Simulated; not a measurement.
# C₂H₉AlFP: trial inputs and their diagnosis

Aim: try 3 inputs for C₂H₉AlFP as typed, read how each ends, and find what has to change.

The runs use an electronic-structure code, Gaussian basis; the settings change from run to run.

### Step 1. The molecule

The geometry comes from an earlier relaxation with PBE0-D4 in a triple-zeta def2 set; it is a stationary point, not always the lowest conformer.

SMILES `[CH3][Al-]([CH3])([F])[PH3+]`, 14 atoms, charge 0, spin multiplicity 1.

Atoms are counted from 1 here; the program's logs count them from 0.

Bond lengths: C1–Al2 1.959 Å, C1–H6 1.096 Å, C1–H7 1.094 Å, C1–H8 1.095 Å, Al2–C3 1.959 Å, Al2–F4 1.680 Å, Al2–P5 2.595 Å, C3–H9 1.094 Å, C3–H10 1.095 Å, C3–H11 1.096 Å, P5–H12 1.410 Å, P5–H13 1.410 Å, P5–H14 1.411 Å. Angles: Al2–C1–H6 110.5°, Al2–C1–H7 112.6°, Al2–C1–H8 112.2°, H6–C1–H7 106.8°, H6–C1–H8 106.6°, H7–C1–H8 107.8°, C1–Al2–C3 122.3°, C1–Al2–F4 116.1°, C1–Al2–P5 100.7°, C3–Al2–F4 116.1°, C3–Al2–P5 100.7°, F4–Al2–P5 91.6°, Al2–C3–H9 112.6°, Al2–C3–H10 112.2°, Al2–C3–H11 110.5°, H9–C3–H10 107.8°, H9–C3–H11 106.8°, H10–C3–H11 106.6° and more.

As a file:

```xyz
14

C    -1.5980    1.1817   -0.4204
Al    0.2601    0.7339    0.0080
C     0.8405    0.2989    1.8275
F     1.4299    1.3893   -1.0039
P     0.4698   -1.5882   -1.1322
H    -1.8555    2.1705   -0.0247
H    -1.7849    1.2139   -1.4978
H    -2.3065    0.4735    0.0220
H     1.8570   -0.1040    1.8594
H     0.1769   -0.4259    2.3108
H     0.8355    1.1959    2.4568
H     1.7379   -2.2042   -1.1249
H     0.2201   -1.6602   -2.5179
H    -0.2959   -2.7042   -0.7338
```

### Step 2. Attempt 1

in.yaml

```yaml
crystal:
  periodic: [false, false, false]
  atoms:
    - {symbol: C, position_ang: [-1.597996, 1.181696, -0.420413]}
    - {symbol: Al, position_ang: [0.260083, 0.733933, 0.008005]}
    - {symbol: C, position_ang: [0.840470, 0.298907, 1.827481]}
    - {symbol: F, position_ang: [1.429949, 1.389316, -1.003921]}
    - {symbol: P, position_ang: [0.469797, -1.588166, -1.132222]}
    - {symbol: H, position_ang: [-1.855547, 2.170460, -0.024668]}
    - {symbol: H, position_ang: [-1.784916, 1.213943, -1.497818]}
    - {symbol: H, position_ang: [-2.306468, 0.473492, 0.022021]}
    - {symbol: H, position_ang: [1.857035, -0.104027, 1.859387]}
    - {symbol: H, position_ang: [0.176924, -0.425911, 2.310777]}
    - {symbol: H, position_ang: [0.835537, 1.195858, 2.456806]}
    - {symbol: H, position_ang: [1.737929, -2.204203, -1.124868]}
    - {symbol: H, position_ang: [0.220058, -1.660218, -2.517923]}
    - {symbol: H, position_ang: [-0.295856, -2.704181, -0.733845]}
basis:
  gaussian: {orbitals: cc-pVTZ, fitting: {mean_field: cc-pVTZ-jkfit}}
total_charge: 1
magnetization: {spin_polarized: true, initial_magnetization: 2}
hamiltonian: {xc: {name: revPBE}}
output: {forces: true}
```

Launch:

```sh
$ dft run in.yaml --threads 4 --pin off --events-out ev --progress --plain --max-ram 10444MiB
```

The log of the run:

```text
Error: a molecule whose nuclei and cores have a total charge of 58 cannot have a net charge of 1 together with 2 unpaired electrons
```

It took 0.05 s on 4 threads of Arm Neoverse V2, shared host.

What is wrong: Refused before any calculation. The number of unpaired electrons doesn't fit the electron count. Cure: make charge and initial_magnetization agree: an even electron count takes an even number of unpaired electrons.

### Step 3. Attempt 2

in.yaml

```yaml
crystal:
  periodic: [false, false, false]
  atoms:
    - {symbol: C, position_ang: [-1.597996, 1.181696, -0.420413]}
    - {symbol: Al, position_ang: [0.260083, 0.733933, 0.008005]}
    - {symbol: C, position_ang: [0.840470, 0.298907, 1.827481]}
    - {symbol: F, position_ang: [1.429949, 1.389316, -1.003921]}
    - {symbol: P, position_ang: [0.469797, -1.588166, -1.132222]}
    - {symbol: H, position_ang: [-1.855547, 2.170460, -0.024668]}
    - {symbol: H, position_ang: [-1.784916, 1.213943, -1.497818]}
    - {symbol: H, position_ang: [-2.306468, 0.473492, 0.022021]}
    - {symbol: H, position_ang: [1.857035, -0.104027, 1.859387]}
    - {symbol: H, position_ang: [0.176924, -0.425911, 2.310777]}
    - {symbol: H, position_ang: [0.835537, 1.195858, 2.456806]}
    - {symbol: H, position_ang: [1.737929, -2.204203, -1.124868]}
    - {symbol: H, position_ang: [0.220058, -1.660218, -2.517923]}
    - {symbol: H, position_ang: [-0.295856, -2.704181, -0.733845]}
basis:
  gaussian: {orbitals: cc-pVDZ, final_grid: {core_spheres: 20, valence_spheres: 16, degree: 47}}
magnetization: {spin_polarized: true, initial_magnetization: 2}
hamiltonian: {xc: {name: HF}}
correlation: {method: mp2, frozen_orbitals: {C: 9}}
```

Same command.

The log of the run:

```text
Functional definition: HF
  name "HF"
  cite "Fock, Z. Phys. 61, 126 (1930) doi:10.1007/BF01340294"
  parent pbe
  exchange = exact_x
  correlation = 0
Error: "frozen_orbitals" has no count for Al
```

Wall time 0.05 s (4 threads of Arm Neoverse V2, shared host).

**Diagnosis.** Refused before any calculation. Frozen orbitals are typed for one element alone, and the program wants a count for each. It also asks for charge 0 and multiplicity 3, another species or state than the molecule above. Cure: leave frozen_orbitals out, or give every element a count that its core really has, and set charge and spin to those of the species named.

### Step 4. Attempt 3

in.yaml

```yaml
crystal:
  periodic: [false, false, false]
  atoms:
    - {symbol: C, position_ang: [-1.597996, 1.181696, -0.420413]}
    - {symbol: Al, position_ang: [0.260083, 0.733933, 0.008005]}
    - {symbol: C, position_ang: [0.840470, 0.298907, 1.827481]}
    - {symbol: F, position_ang: [1.429949, 1.389316, -1.003921]}
    - {symbol: P, position_ang: [0.469797, -1.588166, -1.132222]}
    - {symbol: H, position_ang: [-1.855547, 2.170460, -0.024668]}
    - {symbol: H, position_ang: [-1.784916, 1.213943, -1.497818]}
    - {symbol: H, position_ang: [-2.306468, 0.473492, 0.022021]}
    - {symbol: H, position_ang: [1.857035, -0.104027, 1.859387]}
    - {symbol: H, position_ang: [0.176924, -0.425911, 2.310777]}
    - {symbol: H, position_ang: [0.835537, 1.195858, 2.456806]}
    - {symbol: H, position_ang: [1.737929, -2.204203, -1.124868]}
    - {symbol: H, position_ang: [0.220058, -1.660218, -2.517923]}
    - {symbol: H, position_ang: [-0.295856, -2.704181, -0.733845]}
basis:
  gaussian: {orbitals: def2-TZVPD}
total_charge: 3
magnetization: {spin_polarized: true, initial_magnetization: 1}
hamiltonian: {xc: {name: rPW86-PBE}}
```

The command is unchanged.

The log of the run:

```text
Functional definition: rPW86-PBE
  name "rPW86-PBE"
  cite "Murray, Lee & Langreth, J. Chem. Theory Comput. 5, 2754 (2009) doi:10.1021/ct900365q"
  cite "Perdew, Burke & Ernzerhof, Phys. Rev. Lett. 77, 3865 (1996) doi:10.1103/PhysRevLett.77.3865"
  parent pbe
  exchange = rpw86_x
  correlation = pbe_c
1543 factors; their error is unknown
mean field evaluation 1: about -20733.4645 eV, gradient 1.3e2 eV
mean field evaluation 2: about -19438.0089 eV, gradient 3.6e2 eV
mean field evaluation 4: about -20717.4329 eV, gradient 1.1e2 eV
mean field evaluation 8: about -20807.5763 eV, gradient 1.3e1 eV
mean field evaluation 16: about -20809.4515 eV, gradient 7.3e-1 eV
mean field evaluation 32: about -20809.4049 eV, gradient 1.3e-4 eV
mean field evaluation 64: about -20809.3493 eV, gradient 2.0e0 eV
mean field evaluation 96: about -20807.1034 eV, gradient 3.4e0 eV
mean field evaluation 128: about -20809.4848 eV, gradient 1.2e-5 eV
mean field evaluation 160: about -20802.1113 eV, gradient 3.1e1 eV
mean field evaluation 192: about -20807.7643 eV, gradient 4.1e0 eV
Error: SIGTERM received: run cancelled behind 214 evaluations of the mean field
```

Wall time 91 s (4 threads of Arm Neoverse V2, shared host).

**Diagnosis.** Time ran out. The charge is far from anything that the molecule holds. It asks for charge +3; the species has 0. Fix: type the charge that the molecule really has.

### Step 5. How the tries ended

| attempt | level | ended | cause | time |
| --- | --- | --- | --- | --- |
| 1 | revPBE/cc-pVTZ | refused | the number of unpaired electrons doesn't fit the electron count | 0.05 s |
| 2 | MP2/cc-pVDZ | refused | frozen orbitals are typed for one element alone, and the program wants a count for each | 0.05 s |
| 3 | rPW86-PBE/def2-TZVPD | timeout | the charge is far from anything that the molecule holds | 91 s |

In words: 2 refused, 1 timeout. A refusal costs next to no computing time.
